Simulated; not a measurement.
**CH₄ClFOSi: trial inputs and their diagnosis**

Aim: try 3 inputs for CH₄ClFOSi as typed, read how each ends, and find what has to change.

Method: the settings change from run to run; program: unnamed code, Gaussian basis.

**1. The geometry**

An earlier PBE0-D4 in a triple-zeta def2 set relaxation fixed the geometry.

9 atoms, charge 0, spin multiplicity 1.

Atoms are counted from 1 here; the program's logs count them from 0.

Bond lengths: O1–C2 1.352 Å, O1–H6 0.967 Å, C2–F3 1.371 Å, C2–Si4 1.920 Å, C2–Cl5 1.817 Å, Si4–H7 1.480 Å, Si4–H8 1.483 Å, Si4–H9 1.480 Å. Angles: C2–O1–H6 109.6°, O1–C2–F3 110.1°, O1–C2–Si4 111.2°, O1–C2–Cl5 110.9°, F3–C2–Si4 110.9°, F3–C2–Cl5 105.2°, Si4–C2–Cl5 108.4°, C2–Si4–H7 107.1°, C2–Si4–H8 107.9°, C2–Si4–H9 107.8°, H7–Si4–H8 111.1°, H7–Si4–H9 111.6°, H8–Si4–H9 111.2°.

**2. Try 1**

Contents of in.yaml:

```yaml
crystal:
  periodic: [false, false, false]
  atoms:
    - {symbol: O, position_ang: [-0.860832, 0.029986, 1.389123]}
    - {symbol: C, position_ang: [-0.609848, 0.257790, 0.080816]}
    - {symbol: F, position_ang: [-1.639993, -0.219880, -0.687337]}
    - {symbol: Si, position_ang: [1.061865, -0.523839, -0.450596]}
    - {symbol: Cl, position_ang: [-0.544174, 2.040255, -0.266627]}
    - {symbol: H, position_ang: [-1.669499, 0.492183, 1.650034]}
    - {symbol: H, position_ang: [1.230760, -0.250641, -1.894940]}
    - {symbol: D, position_ang: [0.988164, -1.981606, -0.188946]}
    - {symbol: H, position_ang: [2.132156, 0.109554, 0.351375]}
basis:
  gaussian: {orbitals: aug-pcseg-2}
total_charge: -1
magnetization: {spin_polarized: true, initial_magnetization: 1}
hamiltonian: {xc: {name: revPBE}, dispersion: d4}
output: {forces: true}
```

Started as:

```sh
$ dft run in.yaml --threads 4 --pin off --events-out ev --progress --plain --max-ram 10444MiB
```

What it wrote:

```text
Error: YAML parse error: error: line 11 column 16: `D` is not an element symbol (H … Og, case-exact)
  --> <input>:11:16
   |
 9 |     - {symbol: H, position_ang: [-1.669499, 0.492183, 1.650034]}
10 |     - {symbol: H, position_ang: [1.230760, -0.250641, -1.894940]}
11 |     - {symbol: D, position_ang: [0.988164, -1.981606, -0.188946]}
   |                ^ `D` is not an element symbol (H … Og, case-exact)
12 |     - {symbol: H, position_ang: [2.132156, 0.109554, 0.351375]}
13 | basis:
   |
```

Run time: 0.05 s. Hardware: 4 threads of AMD EPYC 7B13, shared host.

Diagnosis: Refused before any calculation. An element symbol is wrong. It also asks for charge -1 and multiplicity 2, another species or state than the molecule above. Fix: correct the symbol, and set charge and spin to those of the species named.

**3. Try 2**

Contents of in.yaml:

```yaml
crystal:
  periodic: [false, false, false]
  atoms:
    - {symbol: O, position_ang: [-0.860832, 0.029986, 1.389123]}
    - {symbol: C, position_ang: [-0.609848, 0.257790, 0.080816]}
    - {symbol: F, position_ang: [-1.639993, -0.219880, -0.687337]}
    - {symbol: Si, position_ang: [1.061865, -0.523839, -0.450596]}
    - {symbol: Cl, position_ang: [-0.544174, 2.040255, -0.266627]}
    - {symbol: H, position_ang: [-1.669499, 0.492183, 1.650034]}
    - {symbol: H, position_ang: [1.230760, -0.250641, -1.894940]}
    - {symbol: H, position_ang: [0.988164, -1.981606, -0.188946]}
    - {symbol: H, position_ang: [2.132156, 0.109554, 0.351375]}
basis:
  gaussian: {orbitals: pcseg-2}
hamiltonian: {xc: {name: HF}}
correlation: {method: mp2, frozen_orbitals: {O: 9}}
accuracy: high
output: {forces: true}
```

Launched as before.

What it wrote:

```text
Functional definition: HF
  name "HF"
  cite "Fock, Z. Phys. 61, 126 (1930) doi:10.1007/BF01340294"
  parent pbe
  exchange = exact_x
  correlation = 0
Error: "frozen_orbitals" has no count for C
```

It took 0.05 s on 4 threads of AMD EPYC 7B13, shared host.

Diagnosis: The program refused the input. Frozen orbitals are typed for one element alone, and the program wants a count for each. Cure: leave frozen_orbitals out, or give every element a count that its core really has.

**4. Try 3**

Contents of in.yaml:

```yaml
crystal:
  periodic: [false, false, false]
  atoms:
    - {symbol: O, position_ang: [-0.761186, -0.069922, 1.491481]}
    - {symbol: C, position_ang: [-0.778705, 0.197099, 0.115428]}
    - {symbol: F, position_ang: [-1.675103, -0.210485, -0.745090]}
    - {symbol: Si, position_ang: [0.962424, -0.436438, -0.528019]}
    - {symbol: Cl, position_ang: [-0.476664, 1.966526, -0.192837]}
    - {symbol: H, position_ang: [-1.692363, 0.408676, 1.698166]}
    - {symbol: Xx, position_ang: [1.154309, -0.253165, -1.833788]}
    - {symbol: H, position_ang: [1.087105, -1.929134, -0.029587]}
    - {symbol: H, position_ang: [2.226496, 0.096733, 0.372845]}
basis:
  gaussian: {orbitals: def2-SVPD}
hamiltonian: {xc: {name: PBEsol}, dispersion: d3bjatm}
scf: {lower_state_search: full}
output: {forces: true}
```

Launched as before.

What it wrote:

```text
Error: YAML parse error: error: line 10 column 16: `Xx` is not an element symbol (H … Og, case-exact)
  --> <input>:10:16
   |
 8 |     - {symbol: Cl, position_ang: [-0.476664, 1.966526, -0.192837]}
 9 |     - {symbol: H, position_ang: [-1.692363, 0.408676, 1.698166]}
10 |     - {symbol: Xx, position_ang: [1.154309, -0.253165, -1.833788]}
   |                ^ `Xx` is not an element symbol (H … Og, case-exact)
11 |     - {symbol: H, position_ang: [1.087105, -1.929134, -0.029587]}
12 |     - {symbol: H, position_ang: [2.226496, 0.096733, 0.372845]}
   |
```

Run time: 0.05 s. Hardware: 4 threads of AMD EPYC 7B13, shared host.

What is wrong: Refused before any calculation. An element symbol is wrong. Its coordinates are also moved off the relaxed structure (shortest distance 1.07 Å, against 0.97 Å), and have to be restored too. To mend it, correct the symbol.

**5. Summary**

```
try               level    ended                                                                                    cause    time
  1  revPBE/aug-pcseg-2  refused                                                               an element symbol is wrong  0.05 s
  2         MP2/pcseg-2  refused  frozen orbitals are typed for one element alone, and the program wants a count for each  0.05 s
  3    PBEsol/def2-SVPD  refused                                                               an element symbol is wrong  0.05 s
```

**Reading.** 3 refused. A refusal costs next to no computing time.
